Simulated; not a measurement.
# InSb: a line through an energy map, part 2 of 2

One line of a two-coordinate grid on InSb (P4/mmm, No. 123; 2 atoms in the cell): normal strain along x is varied, at amplitude of mode 4 (12 cm⁻¹) = −0.698 Å.

DFT PBEsol, scalar-relativistic, plane waves, PAW. The steps go on from the part before.

### 7 Changed: basis.precision f64, eigensolver.kind davidson

input.yaml reads:

```yaml
crystal:
  lattice:
    - [3.036188688, 0.0, 0.0]
    - [0.0, 3.036188688, 0.0]
    - [0.0, 0.0, 6.0963559099]
  atoms:
    - { symbol: In, position: [-0.2298934855, 0.0, 0.0] }
    - { symbol: Sb, position: [0.2167863848, 0.0, 0.5] }
basis:
  ecutwfc: 420
  precision: f64
kpoints:
  mp_grid: { grid: [14, 14, 8] }
hamiltonian:
  xc: pbesol
  pseudopotentials: { kind: paw, paw: { folder: soft_1 } }
scf:
  occupations: { method: gaussian, width: 0.15 }
  eigensolver: { kind: davidson }
output:
  forces: true
  eigenvalues: true
  stress: true
```

Run with:

```bash
$ dft run input.yaml --threads 1 --pin off --max-ram 2048MiB --backend cpu --events-out ev --progress --plain --runs-dir out
```

The log of the run, shortened:

```text
Warning: <dir> the record states the generating functional pbe (its physics header spells it `PBE`), which answers neither for hamiltonian.xc's functional nor for the pbesol family's — results may be inconsistent (PPs are generated against a specific XC)
[...]
Warning: RAYON_NUM_THREADS=1 ignored (pool sized by the plan → 1); use --threads N
[...]
Pseudopotentials: kind: paw
Pseudopotential: In, paw, valence charge 13, recommended cutoff 420 eV (normal), <dir>
Pseudopotential: Sb, paw, valence charge 15, recommended cutoff 420 eV (normal), <dir>
Functional definition: PBEsol
[...]
Crystal: 2 atoms, lattice volume = 56.199 Å³
Basis set: ecut = 420 eV, 1069 PW (Γ), exchange–correlation on 48×48×90 points (8 copies of the dense FFT grid, shifted against one another)
Bands: 18, of which v1, the nominal top of the filled ones, is band 14 counted from 1 (13 counted from 0)
Symmetry: 4 space group operations
Space group: Pmm2 (ITA 25), of the structure as read, at distance tolerance 3.8e-5 Å
k-points: 320 of 1568 (time reversal used)
[...]
the search or the solves at the SCF's close seem to have found levels that the self-consistency loop had missed (the run counts 13). By its estimate they hold under 1e-12 electrons; where the run keeps them, the occupations were computed again with them
[...]
SCF converged after 8 iterations
Free energy (F): -11933.484714 eV
[...]
E sigma→0 (E₀):  -11933.477993 eV
Entropy (-TS):   -0.013443 eV (-6.721 meV/atom)
Fermi energy:    9.986080 eV
[...]
--- Forces (eV/Å), atoms counted from 1 ---
  atom   1  In     0.02062979     0.00000000     0.00000000
  atom   2  Sb    -0.02064061     0.00000000     0.00000000
[...]
--- Stress (GPa, compression-positive) ---
        1.630013       0.000000       0.000000
        0.000000      -1.022609       0.000000
        0.000000       0.000000      -3.037602
  P = ⅓ Tr σ = -0.8101 GPa (-8.101 kbar)
--- Band table (eV; the first three rows and the last of 320) ---
  k-point 0: bands = ["-19.1120", "-18.9694", "-18.8930", "-18.8897", "-18.8813", "-4.9179", "-4.6738", "-4.3117", "-4.2860", "-4.1781", "-1.8511", "2.9963", "5.2900", "14.3146", "14.3594", "15.1386", "18.0208", "18.6056"]
[...]
```

Wall time 32 s (1 thread of Intel Xeon Platinum 8375C at 2.90GHz (Ice Lake), shared host); peak memory 0.49 GiB.

```
    run     ending  energy change  pressure (GPa)  gap (eV)  force (eV/Å)  cycles  time
 step 6  converged              0            -0.8      0.00          0.02       8  27 s
variant  converged   0.0 meV/atom            -0.8      0.00          0.02       8  32 s
```

Energy and cycle count are those of the reference, so the change (arithmetic precision and solver) left the result and the number of cycles as they were.

### 8 Point (−0.698 Å, 2.33 %)

input.yaml reads:

```yaml
crystal:
  lattice:
    - [3.1069318844, 0.0, 0.0]
    - [0.0, 3.036188688, 0.0]
    - [0.0, 0.0, 6.0963559099]
  atoms:
    - { symbol: In, position: [-0.2298934855, 0.0, 0.0] }
    - { symbol: Sb, position: [0.2167863848, 0.0, 0.5] }
basis:
  ecutwfc: 420
kpoints:
  mp_grid: { grid: [14, 14, 8] }
hamiltonian:
  xc: pbesol
  pseudopotentials: { kind: paw, paw: { folder: soft_1 } }
scf:
  occupations: { method: gaussian, width: 0.15 }
output:
  forces: true
  stress: true
  eigenvalues: true
  write_density: true
  write_potential: true
  elf: true
  volumetric_format: npy
```

Run with:

```bash
$ dft run input.yaml --threads 1 --pin off --max-ram 2048MiB --backend cpu --events-out ev --progress --plain --runs-dir out
```

The log of the run:

```text
[... 35 lines left out ...]
SCF 1 converged in 8 iterations: F = -11933.488527 eV  dr2 = 1.89e-8
SCF converged after 8 iterations
Free energy (F): -11933.488527 eV
Harris-Foulkes:  -11933.488527 eV  (|F-HF|=8.51e-9)
Internal energy: -11933.474254 eV  (E = F + TS)
E sigma→0 (E₀):  -11933.481391 eV
Entropy (-TS):   -0.014273 eV (-7.136 meV/atom)
Fermi energy:    9.647668 eV
--- Per-component energies (eV) ---
  E_band       = -199.399169
  E_kinetic    = 379.032133
  E_local      = -2623.650826  (includes V_loc(G=0)·N_el)
  E_nonlocal   = 719.051891
  E_hartree    = 1068.236384
  E_xc         = -240.455054
  E_vxc        = -180.910760  (∫ρ·V_xc dr)
  E_paw        = -8602.454826  (= ΣΔE_a)
  E_vpaw       = -629.394468  (= ΣTr[D̂ρ^β])
  E_aug_tail   = 0.000262  (compensation charges beyond the density's cutoff)
  E_ewald      = -2633.801976
  E_core_change = 0.567759  (= ΣΔE_core)
  E_smearing   = -0.014273  (= −TS)
  E_closure    = -0.000000  (closes the sum)
  Σ components = -11933.488527   (vs F -11933.488527, Δ=0.00e0)
--- Forces (eV/Å), atoms counted from 1 ---
  atom   1  In     0.01619304    -0.00000000    -0.00000000
  atom   2  Sb    -0.01619426     0.00000000     0.00000000
  max |Σ_I F_I| component: 1.22e-6 eV/Å
--- Stress (GPa, compression-positive) ---
       -0.637909      -0.000000      -0.000000
       -0.000000      -1.912428      -0.000000
       -0.000000      -0.000000      -3.585311
  P = ⅓ Tr σ = -2.0452 GPa (-20.452 kbar)
--- Band table (eV; the first three rows and the last of 320) ---
  k-point 0: bands = ["-19.4230", "-19.2865", "-19.2238", "-19.2204", "-19.2115", "-5.1773", "-4.9495", "-4.6327", "-4.5838", "-4.4966", "-2.0094", "2.8195", "5.1126", "13.4553", "14.1824", "14.8786", "17.3118", "18.1680"]
  k-point 1: bands = ["-19.4230", "-19.2865", "-19.2238", "-19.2204", "-19.2115", "-5.1772", "-4.9475", "-4.6329", "-4.5839", "-4.4966", "-1.9884", "2.5349", "5.5665", "13.4782", "14.0972", "14.2062", "17.3181", "18.1410"]
  k-point 2: bands = ["-19.4230", "-19.2865", "-19.2238", "-19.2204", "-19.2115", "-5.1771", "-4.9428", "-4.6332", "-4.5840", "-4.4966", "-1.9345", "2.0407", "6.5736", "12.5921", "13.5453", "14.2661", "17.3307", "17.8980"]
  k-point 319: bands = ["-19.3357", "-19.2689", "-19.2644", "-19.1881", "-19.1470", "-4.9676", "-4.8276", "-4.8109", "-4.5919", "-4.2956", "3.7778", "6.7857", "6.8430", "8.6691", "9.3774", "10.0100", "12.5333", "13.7254"]
```

It took 27 s on 1 thread of Intel Xeon Platinum 8375C at 2.90GHz (Ice Lake), shared host; peak memory 0.64 GiB.

Density in a lattice plane of the grid's cell (edges 3.11 and 6.10 Å, at 0.000 of the third edge), which holds In and Sb.

Values in e/Å³, 12 rows by 6 columns:
```
 0.89  0.19  0.16  0.52  3.55  4.30
 0.23  0.12  0.11  0.18  0.37  0.41
 0.15  0.17  0.15  0.12  0.12  0.13
 0.30  0.52  0.44  0.22  0.13  0.15
 1.00  5.12  3.42  0.49  0.21  0.27
 2.47 13.46  9.14  0.81  0.26  0.35
 1.00  5.12  3.42  0.49  0.21  0.27
 0.30  0.52  0.44  0.22  0.13  0.15
 0.15  0.17  0.15  0.12  0.12  0.13
 0.23  0.12  0.11  0.18  0.37  0.41
 0.89  0.19  0.16  0.52  3.55  4.30
 2.16  0.26  0.21  1.08  7.67  9.28
```
Columns run along the first of these edges and rows up along the second, over one cell in 6 and 12 even steps from the bottom left corner. Atoms in the plane (fractional): In at (0.77, 0.00), Sb at (0.22, 0.50).

ELF in the same plane.

Values, 12 rows by 6 columns:
```
0.28 0.27 0.29 0.27 0.15 0.11
0.23 0.28 0.27 0.23 0.25 0.26
0.37 0.49 0.45 0.28 0.21 0.24
0.51 0.47 0.48 0.50 0.31 0.40
0.37 0.14 0.21 0.43 0.45 0.47
0.25 0.07 0.06 0.39 0.49 0.46
0.37 0.14 0.21 0.43 0.45 0.47
0.51 0.47 0.48 0.50 0.31 0.40
0.37 0.49 0.45 0.28 0.21 0.24
0.23 0.28 0.27 0.23 0.25 0.26
0.28 0.27 0.29 0.27 0.15 0.11
0.22 0.26 0.29 0.28 0.02 0.01
```
Columns run along the first of these edges and rows up along the second, over one cell in 6 and 12 even steps from the bottom left corner. Atoms in the plane (fractional): In at (0.77, 0.00), Sb at (0.22, 0.50).

Both are smooth fields of the valence electrons: close to the nuclei they are not physical.

Maxima of ELF outside the ion cores: 0.57 beside Sb, off the lines to its neighbours, 1.3 Å from Sb; 0.53 on the Sb–Sb line, 1.5 Å from Sb.

Energy on the map's scale: 27 meV.

### 9 Point (−0.698 Å, 4.67 %)

input.yaml: that of step 8 with these lines changed.

```diff
@@ -2,3 +2,3 @@
   lattice:
-    - [3.1069318844, 0.0, 0.0]
+    - [3.1779786997, 0.0, 0.0]
     - [0.0, 3.036188688, 0.0]
```

Run with:

```bash
$ dft run input.yaml --threads 1 --pin off --max-ram 2048MiB --backend cpu --events-out ev --progress --plain --runs-dir out
```

The log of the run, shortened:

```text
[...]
SCF converged after 8 iterations
Free energy (F): -11933.475195 eV
[...]
E sigma→0 (E₀):  -11933.467986 eV
Entropy (-TS):   -0.014417 eV (-7.208 meV/atom)
Fermi energy:    9.330903 eV
[...]
--- Forces (eV/Å), atoms counted from 1 ---
  atom   1  In     0.01327413     0.00000000     0.00000000
  atom   2  Sb    -0.01327412     0.00000000     0.00000000
[...]
--- Stress (GPa, compression-positive) ---
       -2.560379       0.000000       0.000000
        0.000000      -2.514849       0.000000
        0.000000       0.000000      -4.102537
  P = ⅓ Tr σ = -3.0593 GPa (-30.593 kbar)
--- Band table (eV; the first three rows and the last of 320) ---
  k-point 0: bands = ["-19.7284", "-19.5904", "-19.5448", "-19.5357", "-19.5284", "-5.4405", "-5.2182", "-4.9444", "-4.8747", "-4.8050", "-2.1677", "2.6448", "4.9407", "12.6541", "14.0062", "14.6035", "16.5449", "17.5336"]
[...]
```

Wall time 30 s (1 thread of Intel Xeon Platinum 8375C at 2.90GHz (Ice Lake), shared host); peak memory 0.65 GiB.

Energy on the map's scale: 41 meV.

### 10 Grid point (−0.698 Å, 7.00 %)

input.yaml: that of step 9 with these lines changed.

```diff
@@ -2,3 +2,3 @@
   lattice:
-    - [3.1779786997, 0.0, 0.0]
+    - [3.2487218962, 0.0, 0.0]
     - [0.0, 3.036188688, 0.0]
@@ -21,5 +21 @@
   eigenvalues: true
-  write_density: true
-  write_potential: true
-  elf: true
-  volumetric_format: npy
```

Run with:

```bash
$ dft run input.yaml --threads 1 --pin off --max-ram 2048MiB --backend cpu --events-out ev --progress --plain --runs-dir out
```

The log of the run, shortened:

```text
[...]
SCF converged after 8 iterations
Free energy (F): -11933.447267 eV
[...]
E sigma→0 (E₀):  -11933.440362 eV
Entropy (-TS):   -0.013810 eV (-6.905 meV/atom)
Fermi energy:    9.026615 eV
[...]
--- Forces (eV/Å), atoms counted from 1 ---
  atom   1  In     0.01127728    -0.00000000    -0.00000000
  atom   2  Sb    -0.01127562     0.00000000     0.00000000
[...]
--- Stress (GPa, compression-positive) ---
       -4.237986       0.000000       0.000000
        0.000000      -2.740855      -0.000000
        0.000000      -0.000000      -4.652484
  P = ⅓ Tr σ = -3.8771 GPa (-38.771 kbar)
--- Band table (eV; the first three rows and the last of 320) ---
  k-point 0: bands = ["-20.0182", "-19.8786", "-19.8459", "-19.8350", "-19.8255", "-5.7057", "-5.4825", "-5.2478", "-5.1597", "-5.1048", "-2.3215", "2.4708", "4.7752", "11.9150", "13.8367", "14.3146", "15.8038", "16.7949"]
[...]
```

Run time: 21 s. Hardware: 1 thread of Intel Xeon Platinum 8375C at 2.90GHz (Ice Lake), shared host; peak memory 0.66 GiB.

Energy on the map's scale: 69 meV.

### 11 What came out

The summary covers parts 1 to 2.

| normal strain along x (%) | step | energy (meV) | slope (meV per %) | pressure (GPa) | largest force on an atom (eV/Å) |
| --- | --- | --- | --- | --- | --- |
| −7.00 | 3 | 188 | −47 | 4.8 | 0.038 |
| −4.67 | 4 | 103 | −27 | 2.5 | 0.032 |
| −2.33 | 5 | 55 | −15 | 0.7 | 0.026 |
| 0.00 | 6 | 31 | −6 | −0.8 | 0.021 |
| 2.33 | 8 | 27 | 2 | −2.0 | 0.016 |
| 4.67 | 9 | 41 | 9 | −3.1 | 0.013 |
| 7.00 | 10 | 69 | 15 | −3.9 | 0.011 |

Energies count from the relaxed high-symmetry cell. Slopes come from the forces (and the stress, where the cell changes), not from differences of energies.

```
                                                                             run       outcome
step 7, run with basis.precision f64, eigensolver.kind davidson (against step 6)  0.0 meV/atom
```

Along the line the energy is lowest at 2.33 %, 27 meV from the zero. Energies and slopes round the minimum, fitted together, put the minimum at 1.635 %, with a curvature of about 3.3 meV per %². The highest point computed, at −7.00 %, lies 161 meV above the lowest. This is one cut through a surface in two coordinates; the map's lowest point lies off it. With the other coordinates free, the energies away from the reference would be the same or lower. Spin-orbit coupling is left out for Sb.
